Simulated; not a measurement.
# K: relaxation and properties, part 2 of 2

The task, for K: relax cell and atoms, see whether it has a gap, which orbitals make up the states near it and how charge is shared and measure the bulk modulus from energies at several volumes.

DFT r2SCAN, scalar-relativistic, plane waves, PAW. Earlier steps stand in the parts before.

## 4. Bands, states and charges

This is K in the fcc structure; at room conditions it is bcc.

Contents of input.yaml:

```yaml
crystal:
  lattice:
    - [0.0, 3.3730741397, 3.3730741397]
    - [3.3730741397, 0.0, 3.3730741397]
    - [3.3730741397, 3.3730741397, 0.0]
  atoms:
    - { symbol: K, position: [0.0, 0.0, 0.0] }
basis:
  ecutwfc: 500
kpoints:
  mp_grid: { grid: [12, 12, 12] }
  band_path:
    path:
      - [[0.0, 0.0, 0.0], [0.5, 0.0, 0.5], [0.625, 0.25, 0.625]]
      - [[0.375, 0.375, 0.75], [0.0, 0.0, 0.0], [0.5, 0.5, 0.5], [0.5, 0.25, 0.75], [0.5, 0.0, 0.5]]
    npoints: 14
hamiltonian:
  xc: r2scan
scf:
  occupations: { method: gaussian, width: 0.1 }
  n_extra_bands: 6
output:
  forces: true
  stress: true
  eigenvalues: true
  populations: true
  dos: { projected: true, de: 0.02, nscf_kmesh: { grid: [18, 18, 18] } }
  bader: true
  write_density: true
  write_potential: true
  elf: true
  volumetric_format: npy
```

On the command line:

```bash
dft run input.yaml --threads 1 --pin off --max-ram 2560MiB --backend cpu --events-out ev --progress --plain --runs-dir out
```

Log:

```text
Warning: RAYON_NUM_THREADS=1 ignored (pool sized by the plan → 1); use --threads N
scf.n_extra_bands = 6 over 5 filled bands (N_el = 9.0): the run solves 11 bands
Engine: dft, aarch64-unknown-linux-gnu
Pseudopotentials: kind: paw
Pseudopotential: K, paw, valence charge 9, recommended cutoff 500 eV (meta_gga), K.paw
Functional definition: r2SCAN
  parameter k0 = 0.174
  parameter k1 = 0.065
  parameter a1 = 4.9479
  exchange = r2scan_x(k0 = k0, k1 = k1, a1 = a1)
  correlation = r2scan_c
Crystal: 1 atoms, lattice volume = 76.755 Å³
Basis set: ecut = 500 eV, 1917 PW (Γ), exchange–correlation on 144×144×144 points (64 copies of the dense FFT grid, shifted against one another)
Bands: 11, of which v1, the nominal top of the filled ones, is band 5 counted from 1 (4 counted from 0)
Symmetry: 48 space group operations
Space group: Fm-3m (ITA 225), of the structure as read, at distance tolerance 4.2e-5 Å
k-points: 72 of 1728
Non-local potential: K, projectors of the file, l = 0: 3, l = 1: 2, l = 2: 2
PAW form: soft (Blöchl's): semilocal exchange-correlation on the pseudo side does not see the compensation charge
PAW frozen core: K, regenerated for the run's functional (the file was generated under x = pbe(κ = 0.804, μ = 0.2195149727645171), c = pbe(β = 0.06672455060314922))
PAW one-centre angular grid: K, 302 points (default); XC on 160 Gauss nodes
Initial density: superposition of atomic densities (neutral atoms: chi_scale 0, normalization atom), corrected by the library's trained network
Initial wavefunctions: pseudopotential atomic-orbital guess
Functional: x = r2scan, c = r2scan; τ floored in thin density (d = 2e-4 eV/Å³)
SCF iter   1: F=—  HF=-1542.480788 eV  |F-HF|=—  |Δ(HF+E_count)|=         —  Δρ=2.20e-3  dr2=1.42e-3  dr2_τ=1.33e-4  ethr=1.77e-3  ⟨swp⟩=6.1  Hψ=5766  notcnv=0
preconditioner: auto → Kerker (q_TF=auto, 1.909 Å⁻¹)  [metal: Δε(μ)=0.095 eV  Ē_g=5.360 eV  σ=0.100 eV  W_gap=0.49  n_scr=14 (ndim 8)  ℏωp=4.2 eV  f_vac=0.000  D(μ)=0.71/eV (n_scr^D=0)]
SCF iter   2: F=—  HF=-1542.480356 eV  |F-HF|=—  |Δ(HF+E_count)|=   4.32e-4  Δρ=1.10e-3  dr2=3.61e-4  dr2_τ=2.02e-5  ethr=1.58e-5  ⟨swp⟩=2.4  Hψ=1954  notcnv=0  defer=130
SCF iter   3: F=—  HF=-1542.480823 eV  |F-HF|=—  |Δ(HF+E_count)|=   4.68e-4  Δρ=2.08e-4  dr2=5.32e-5  dr2_τ=5.82e-6  ethr=4.01e-6  ⟨swp⟩=2.6  Hψ=965  notcnv=0  defer=130
SCF iter   4: F=—  HF=-1542.480867 eV  |F-HF|=—  |Δ(HF+E_count)|=   4.36e-5  Δρ=7.46e-5  dr2=1.02e-5  dr2_τ=6.31e-8  ethr=5.91e-7  ⟨swp⟩=2.2  Hψ=830  notcnv=0  defer=130
SCF iter   5: F=—  HF=-1542.480869 eV  |F-HF|=—  |Δ(HF+E_count)|=   1.71e-6  Δρ=1.64e-5  dr2=3.37e-7  dr2_τ=1.40e-8  ethr=1.14e-7  ⟨swp⟩=2.6  Hψ=920  notcnv=0  defer=130
SCF iter   6: F=-1542.480869 eV  HF=-1542.480869 eV  |F-HF|=9.33e-9  |Δ(HF+E_count)|=   1.10e-7  Δρ=2.84e-6  dr2=1.01e-8  dr2_τ=1.82e-10  ethr=1.11e-9  ⟨swp⟩=11.6  Hψ=5772  notcnv=0
SCF 1 converged in 6 iterations: F = -1542.480869 eV  dr2 = 1.01e-8
NSCF: frozen V_eff on 86 k-points
NSCF: frozen V_eff on 195 k-points
SCF converged after 6 iterations
Free energy (F): -1542.480869 eV
Harris-Foulkes:  -1542.480869 eV  (|F-HF|=9.33e-9)
Internal energy: -1542.477291 eV  (E = F + TS)
E sigma→0 (E₀):  -1542.479080 eV
Entropy (-TS):   -0.003578 eV (-3.578 meV/atom)
Fermi energy:    1.621631 eV
--- Per-component energies (eV) ---
  E_band       = -151.111415
  E_kinetic    = 252.152468
  E_local      = -763.448884  (includes V_loc(G=0)·N_el)
  E_nonlocal   = 12.761095
  E_hartree    = 272.702332
  E_xc         = -132.206350
  E_vxc        = -183.998635  (∫ρ·V_xc dr)
  E_paw        = -787.893267  (= ΣΔE_a)
  E_vpaw       = -25.166977  (= ΣTr[D̂ρ^β])
  E_aug_tail   = -0.000002  (compensation charges beyond the density's cutoff)
  E_vtau       = 11.185761  (kinetic-family band-sum trace: ∫τ·v_τ [+ j·A + Jᵃ·Aᵃ] dr)
  E_ewald      = -396.348497
  E_core_change = -0.196185  (= ΣΔE_core)
  E_smearing   = -0.003578  (= −TS)
  E_closure    = 0.000000  (closes the sum)
  Σ components = -1542.480869   (vs F -1542.480869, Δ=0.00e0)
--- Forces (eV/Å), atoms counted from 1 ---
  atom   1  K     -0.00000000    -0.00000000    -0.00000000
  max |Σ_I F_I| component: 5.39e-33 eV/Å
--- Stress (GPa, compression-positive) ---
        0.000550       0.000000       0.000000
       -0.000000       0.000550       0.000000
        0.000000      -0.000000       0.000550
  P = ⅓ Tr σ = 0.0006 GPa (0.006 kbar)
--- Band table (eV; the first three rows and the last of 72) ---
  k-point 0: bands = ["-31.9628", "-14.6378", "-14.6378", "-14.6378", "-0.6060", "6.2566", "6.2566", "6.2566", "7.5555", "7.5555", "9.1951"]
  k-point 1: bands = ["-31.9626", "-14.6419", "-14.6384", "-14.6384", "-0.5216", "5.9914", "6.2880", "6.2880", "7.4745", "7.4745", "9.4679"]
  k-point 2: bands = ["-31.9620", "-14.6531", "-14.6399", "-14.6399", "-0.2718", "5.3734", "6.3400", "6.3400", "7.3498", "7.3498", "9.2137"]
  k-point 71: bands = ["-31.9585", "-14.6772", "-14.6772", "-14.6603", "3.1428", "3.4491", "3.4491", "5.0154", "8.0557", "8.0557", "8.2202"]
--- Löwdin populations: 1 site ---
  site symbol       q [e]
     0      K      8.9553
  spilling = 0.004962 (of n_electrons = 9.000000)
--- Bader charges: 1 site ---
  site symbol  charge [e]  shift [e] shared [e]
     0      K      0.1482     0.0000     0.0000
  maxima off the nuclei: 2, with 0.1482 electrons
  on the straight line to a nucleus their density falls by 5.4e-3 of itself; PAW files or a low cutoff
  can make one that falls by little (a run on other files and one at a higher cutoff tell): if they did, read the shared
  charge, to which what the maxima have on the atom's side is counted
  estimated error of the sums over rays = 1.4e-4 e
```

Run time: 50 s. Hardware: 1 thread of Arm Neoverse N1, shared host; peak memory 0.6 GiB.

Site by site:

| atom | Löwdin electrons |
| --- | --- |
| K1 | 8.96 |

From bands.tsv, the levels nearest the Fermi level at the path's corners, in eV from the Fermi level:

| point | band 5 | band 6 | band 7 | band 8 |
| --- | --- | --- | --- | --- |
| Γ | -2.23 | 4.63 | 4.63 | 4.63 |
| X | 1.05 | 1.39 | 2.58 | 5.23 |
| U | 1.28 | 1.62 | 1.90 | 4.82 |
| K | 1.28 | 1.62 | 1.90 | 4.82 |
| Γ | -2.23 | 4.63 | 4.63 | 4.63 |
| L | 0.47 | 0.49 | 4.39 | 4.39 |
| W | 1.52 | 1.83 | 1.83 | 3.39 |
| X | 1.05 | 1.39 | 2.58 | 5.23 |

States per cell in windows of 1 eV, from dos.tsv and pdos.tsv (zero at the Fermi level):

| from | to | total | K 4s |
| --- | --- | --- | --- |
| -2 | -1 | 0.35 | 0.35 |
| -1 | 0 | 0.61 | 0.56 |
| 0 | 1 | 0.92 | 0.54 |
| 1 | 2 | 1.20 | 0.22 |
| 2 | 3 | 1.51 | 0.05 |
| 3 | 4 | 1.08 | 0.04 |
| 4 | 5 | 2.40 | 0.05 |
| 5 | 6 | 1.86 | 0.04 |

A further 8 or so states lie below the table's range.

The maps below are laid out on this run's own conventional cell (a, b, c = 6.746, 6.746, 6.746 Å).

Density in a lattice plane of the grid's cell (edges 6.75 and 6.75 Å, at 0.000 of the third edge), which holds K.

Ten even steps from ' ' (0.01 e/Å³) to '@' (4.02 e/Å³):
```
@@%%++..                                  ..++%%
==--::                                      ::--
..                                              
                                                
                                                
                                                
                        ..                      
                    ::--==--::                  
                  ..++%%@@%%++..                
                  ::**@@@@@@**::                
                  ..++%%@@%%++..                
                    ::--==--::                  
                        ..                      
                                                
                                                
                                                
..                                              
==--::                                      ::--
@@%%++..                                  ..++%%
@@@@**::                                  ::**@@
```
Columns run along the first of these edges and rows up along the second, over one cell in 24 and 20 even steps from the bottom left corner. Atoms in the plane (fractional): K at (0.00, 0.00), K at (0.50, 0.50).

ELF in the same plane.

Values, 12 rows by 12 columns:
```
0.87 0.86 0.30 0.03 0.39 0.57 0.57 0.57 0.39 0.03 0.30 0.86
0.53 0.30 0.04 0.13 0.44 0.39 0.33 0.39 0.44 0.13 0.04 0.30
0.03 0.03 0.13 0.33 0.13 0.03 0.03 0.03 0.13 0.33 0.13 0.03
0.33 0.39 0.44 0.13 0.04 0.30 0.53 0.30 0.04 0.13 0.44 0.39
0.57 0.57 0.39 0.03 0.30 0.86 0.87 0.86 0.30 0.03 0.39 0.57
0.59 0.57 0.33 0.03 0.53 0.87 0.49 0.87 0.53 0.03 0.33 0.57
0.57 0.57 0.39 0.03 0.30 0.86 0.87 0.86 0.30 0.03 0.39 0.57
0.33 0.39 0.44 0.13 0.04 0.30 0.53 0.30 0.04 0.13 0.44 0.39
0.03 0.03 0.13 0.33 0.13 0.03 0.03 0.03 0.13 0.33 0.13 0.03
0.53 0.30 0.04 0.13 0.44 0.39 0.33 0.39 0.44 0.13 0.04 0.30
0.87 0.86 0.30 0.03 0.39 0.57 0.57 0.57 0.39 0.03 0.30 0.86
0.49 0.87 0.53 0.03 0.33 0.57 0.59 0.57 0.33 0.03 0.53 0.87
```
Columns run along the first of these edges and rows up along the second, over one cell in 12 and 12 even steps from the bottom left corner. Atoms in the plane (fractional): K at (0.00, 0.00), K at (0.50, 0.50).

Both are smooth fields of the valence electrons: close to the nuclei they are not physical.

## 5. Point at V/V0 = 0.97

Contents of input.yaml:

```yaml
crystal:
  lattice:
    - [0.0, 3.3390003541, 3.3390003541]
    - [3.3390003541, 0.0, 3.3390003541]
    - [3.3390003541, 3.3390003541, 0.0]
  atoms:
    - { symbol: K, position: [0.0, 0.0, 0.0] }
basis:
  ecutwfc: 500
kpoints:
  mp_grid: { grid: [12, 12, 12] }
hamiltonian:
  xc: r2scan
scf:
  occupations: { method: gaussian, width: 0.1 }
output:
  forces: true
  stress: true
  eigenvalues: true
```

On the command line:

```bash
dft run input.yaml --threads 1 --pin off --max-ram 2560MiB --backend cpu --events-out ev --progress --plain --runs-dir out
```

Log (excerpt; [...] marks lines left out):

```text
Warning: RAYON_NUM_THREADS=1 ignored (pool sized by the plan → 1); use --threads N
[...]
[... 3 set-up lines as earlier in the session ...]
[...]
Crystal: 1 atoms, lattice volume = 74.453 Å³
Basis set: ecut = 500 eV, 1917 PW (Γ), exchange–correlation on 144×144×144 points (64 copies of the dense FFT grid, shifted against one another)
Bands: 9, of which v1, the nominal top of the filled ones, is band 5 counted from 1 (4 counted from 0)
[... 2 set-up lines as earlier in the session ...]
k-points: 72 of 1728
[...]
SCF iter   1: F=—  HF=-1542.479782 eV  |F-HF|=—  |Δ(HF+E_count)|=         —  Δρ=2.22e-3  dr2=1.34e-3  dr2_τ=1.35e-4  ethr=1.77e-3  ⟨swp⟩=5.1  Hψ=4780  notcnv=0
[...]
SCF iter   6: F=-1542.480081 eV  HF=-1542.480081 eV  |F-HF|=1.02e-8  |Δ(HF+E_count)|=   7.60e-8  Δρ=2.77e-6  dr2=8.99e-9  dr2_τ=2.40e-10  ethr=1.11e-9  ⟨swp⟩=6.5  Hψ=3916  notcnv=0
[...]
SCF converged after 6 iterations
Free energy (F): -1542.480081 eV
[...]
E sigma→0 (E₀):  -1542.478315 eV
Entropy (-TS):   -0.003532 eV (-3.532 meV/atom)
Fermi energy:    1.741803 eV
[...]
--- Forces (eV/Å), atoms counted from 1 ---
  atom   1  K      0.00000000    -0.00000000    -0.00000000
[...]
--- Stress (GPa, compression-positive) ---
        0.111562      -0.000000      -0.000000
        0.000000       0.111562       0.000000
       -0.000000       0.000000       0.111562
  P = ⅓ Tr σ = 0.1116 GPa (1.116 kbar)
--- Band table (eV; the first three rows and the last of 72) ---
  k-point 0: bands = ["-31.8217", "-14.4950", "-14.4950", "-14.4950", "-0.5280", "6.4075", "6.4075", "6.4075", "7.7269"]
[...]
```

Wall time 13 s (1 thread of Arm Neoverse N1, shared host); peak memory 0.59 GiB.

## 6. Volume × 1.03

Changes to input.yaml since step 5:

```diff
@@ -2,5 +2,5 @@
   lattice:
-    - [0.0, 3.3390003541, 3.3390003541]
-    - [3.3390003541, 0.0, 3.3390003541]
-    - [3.3390003541, 3.3390003541, 0.0]
+    - [0.0, 3.4064730855, 3.4064730855]
+    - [3.4064730855, 0.0, 3.4064730855]
+    - [3.4064730855, 3.4064730855, 0.0]
   atoms:
```

On the command line:

```bash
dft run input.yaml --threads 1 --pin off --max-ram 2560MiB --backend cpu --events-out ev --progress --plain --runs-dir out
```

Log (excerpt; [...] marks lines left out):

```text
Warning: RAYON_NUM_THREADS=1 ignored (pool sized by the plan → 1); use --threads N
[...]
[... 3 set-up lines as earlier in the session ...]
[...]
Crystal: 1 atoms, lattice volume = 79.058 Å³
Basis set: ecut = 500 eV, 1989 PW (Γ), exchange–correlation on 144×144×144 points (64 copies of the dense FFT grid, shifted against one another)
Bands: 9, of which v1, the nominal top of the filled ones, is band 5 counted from 1 (4 counted from 0)
[... 2 set-up lines as earlier in the session ...]
k-points: 72 of 1728
[...]
SCF iter   1: F=—  HF=-1542.480273 eV  |F-HF|=—  |Δ(HF+E_count)|=         —  Δρ=2.17e-3  dr2=1.45e-3  dr2_τ=1.29e-4  ethr=1.77e-3  ⟨swp⟩=5.0  Hψ=4780  notcnv=0
[...]
SCF iter   6: F=-1542.480167 eV  HF=-1542.480167 eV  |F-HF|=3.10e-8  |Δ(HF+E_count)|=   2.42e-7  Δρ=3.53e-6  dr2=1.77e-8  dr2_τ=2.91e-10  ethr=1.11e-9  ⟨swp⟩=6.9  Hψ=4057  notcnv=0
[...]
SCF converged after 6 iterations
Free energy (F): -1542.480167 eV
[...]
E sigma→0 (E₀):  -1542.478355 eV
Entropy (-TS):   -0.003624 eV (-3.624 meV/atom)
Fermi energy:    1.508998 eV
[...]
--- Forces (eV/Å), atoms counted from 1 ---
  atom   1  K      0.00000000    -0.00000000     0.00000000
[...]
--- Stress (GPa, compression-positive) ---
       -0.095939       0.000000      -0.000000
       -0.000000      -0.095939       0.000000
        0.000000      -0.000000      -0.095939
  P = ⅓ Tr σ = -0.0959 GPa (-0.959 kbar)
--- Band table (eV; the first three rows and the last of 72) ---
  k-point 0: bands = ["-32.0972", "-14.7737", "-14.7737", "-14.7737", "-0.6784", "6.1130", "6.1130", "6.1130", "7.3925"]
[...]
```

It took 13 s on 1 thread of Arm Neoverse N1, shared host; peak memory 0.6 GiB.

## 7. The cell scaled to 0.94 of its volume

Changes to input.yaml since step 6:

```diff
@@ -2,5 +2,5 @@
   lattice:
-    - [0.0, 3.4064730855, 3.4064730855]
-    - [3.4064730855, 0.0, 3.4064730855]
-    - [3.4064730855, 3.4064730855, 0.0]
+    - [0.0, 3.3042165709, 3.3042165709]
+    - [3.3042165709, 0.0, 3.3042165709]
+    - [3.3042165709, 3.3042165709, 0.0]
   atoms:
```

On the command line:

```bash
dft run input.yaml --threads 1 --pin off --max-ram 2560MiB --backend cpu --events-out ev --progress --plain --runs-dir out
```

Log (excerpt; [...] marks lines left out):

```text
Warning: RAYON_NUM_THREADS=1 ignored (pool sized by the plan → 1); use --threads N
[...]
[... 3 set-up lines as earlier in the session ...]
[...]
Crystal: 1 atoms, lattice volume = 72.150 Å³
Basis set: ecut = 500 eV, 1837 PW (Γ), exchange–correlation on 144×144×144 points (64 copies of the dense FFT grid, shifted against one another)
Bands: 9, of which v1, the nominal top of the filled ones, is band 5 counted from 1 (4 counted from 0)
[... 2 set-up lines as earlier in the session ...]
k-points: 72 of 1728
[...]
SCF iter   1: F=—  HF=-1542.477022 eV  |F-HF|=—  |Δ(HF+E_count)|=         —  Δρ=2.24e-3  dr2=1.28e-3  dr2_τ=1.37e-4  ethr=1.77e-3  ⟨swp⟩=5.1  Hψ=4776  notcnv=0
[...]
SCF iter   6: F=-1542.477580 eV  HF=-1542.477580 eV  |F-HF|=2.81e-9  |Δ(HF+E_count)|=   1.73e-8  Δρ=2.07e-6  dr2=3.16e-9  dr2_τ=2.23e-10  ethr=4.53e-10  ⟨swp⟩=3.0  Hψ=2675  notcnv=0
[...]
SCF converged after 6 iterations
Free energy (F): -1542.477580 eV
[...]
E sigma→0 (E₀):  -1542.475837 eV
Entropy (-TS):   -0.003487 eV (-3.487 meV/atom)
Fermi energy:    1.870271 eV
[...]
--- Forces (eV/Å), atoms counted from 1 ---
  atom   1  K     -0.00000000    -0.00000000    -0.00000000
[...]
--- Stress (GPa, compression-positive) ---
        0.239506       0.000000       0.000000
       -0.000000       0.239506      -0.000000
        0.000000       0.000000       0.239506
  P = ⅓ Tr σ = 0.2395 GPa (2.395 kbar)
--- Band table (eV; the first three rows and the last of 72) ---
  k-point 0: bands = ["-31.6733", "-14.3445", "-14.3445", "-14.3445", "-0.4438", "6.5665", "6.5665", "6.5665", "7.9076"]
[...]
```

Wall time 13 s (1 thread of Arm Neoverse N1, shared host); peak memory 0.59 GiB.

## 8. Volume × 1.06

Changes to input.yaml since step 7:

```diff
@@ -2,5 +2,5 @@
   lattice:
-    - [0.0, 3.3042165709, 3.3042165709]
-    - [3.3042165709, 0.0, 3.3042165709]
-    - [3.3042165709, 3.3042165709, 0.0]
+    - [0.0, 3.4392296438, 3.4392296438]
+    - [3.4392296438, 0.0, 3.4392296438]
+    - [3.4392296438, 3.4392296438, 0.0]
   atoms:
```

On the command line:

```bash
dft run input.yaml --threads 1 --pin off --max-ram 2560MiB --backend cpu --events-out ev --progress --plain --runs-dir out
```

Log (excerpt; [...] marks lines left out):

```text
Warning: RAYON_NUM_THREADS=1 ignored (pool sized by the plan → 1); use --threads N
[...]
[... 3 set-up lines as earlier in the session ...]
[...]
Crystal: 1 atoms, lattice volume = 81.360 Å³
Basis set: ecut = 500 eV, 2085 PW (Γ), exchange–correlation on 144×144×144 points (64 copies of the dense FFT grid, shifted against one another)
Bands: 9, of which v1, the nominal top of the filled ones, is band 5 counted from 1 (4 counted from 0)
[... 2 set-up lines as earlier in the session ...]
k-points: 72 of 1728
[...]
SCF iter   1: F=—  HF=-1542.478462 eV  |F-HF|=—  |Δ(HF+E_count)|=         —  Δρ=2.15e-3  dr2=1.52e-3  dr2_τ=1.28e-4  ethr=1.77e-3  ⟨swp⟩=5.1  Hψ=4810  notcnv=0
[...]
SCF iter   6: F=-1542.478171 eV  HF=-1542.478171 eV  |F-HF|=3.91e-8  |Δ(HF+E_count)|=   4.84e-7  Δρ=3.91e-6  dr2=2.30e-8  dr2_τ=4.08e-10  ethr=1.11e-9  ⟨swp⟩=7.0  Hψ=4083  notcnv=0
[...]
SCF converged after 6 iterations
Free energy (F): -1542.478171 eV
[...]
E sigma→0 (E₀):  -1542.476336 eV
Entropy (-TS):   -0.003671 eV (-3.671 meV/atom)
Fermi energy:    1.403229 eV
[...]
--- Forces (eV/Å), atoms counted from 1 ---
  atom   1  K     -0.00000000     0.00000000     0.00000000
[...]
--- Stress (GPa, compression-positive) ---
       -0.179865      -0.000000       0.000000
       -0.000000      -0.179865       0.000000
       -0.000000       0.000000      -0.179865
  P = ⅓ Tr σ = -0.1799 GPa (-1.799 kbar)
--- Band table (eV; the first three rows and the last of 72) ---
  k-point 0: bands = ["-32.2252", "-14.9029", "-14.9029", "-14.9029", "-0.7458", "5.9764", "5.9764", "5.9764", "7.2374"]
[...]
```

Run time: 13 s. Hardware: 1 thread of Arm Neoverse N1, shared host; peak memory 0.6 GiB.

## 9. Energy against volume

| volume (Å³/atom) | energy above the lowest point (meV/atom) | pressure (GPa) | gap on the mesh (eV) |
| --- | --- | --- | --- |
| 72.150 | 3.2 | 0.24 | 0.00 |
| 74.453 | 0.8 | 0.11 | 0.00 |
| 76.755 | 0.0 | 0.00 | 0.00 |
| 79.058 | 0.7 | -0.10 | 0.00 |
| 81.360 | 2.7 | -0.18 | 0.00 |

## 10. Outcome

The summary covers parts 1 to 2. Changes of volume or cell count from the first structure of part 1.

| quantity | value |
| --- | --- |
| relaxed cell (conventional) | a = 6.746 Å, b = 6.746 Å, c = 6.746 Å, α = 90.00°, β = 90.00°, γ = 90.00° |
| space group (0.01 Å) | Fm-3m (No. 225) |
| volume | 76.76 Å³/atom |
| gap | none (metal) |
| states at the Fermi level | 0.74 per eV per cell |
| equilibrium volume of the fit | 76.73 Å³/atom |
| bulk modulus | 3 GPa |
| its pressure derivative | 3.7 |

The relaxed volume is 1.7 % smaller than at the start. There is no gap at this level. Of the projected weight within 0.25 eV of the Fermi level, the largest part is K 4s (100 %). The projections leave out shells that the potentials don't hold, such as empty d states. The fit puts the minimum at 76.73 Å³/atom with B = 3 GPa and B' = 3.7.
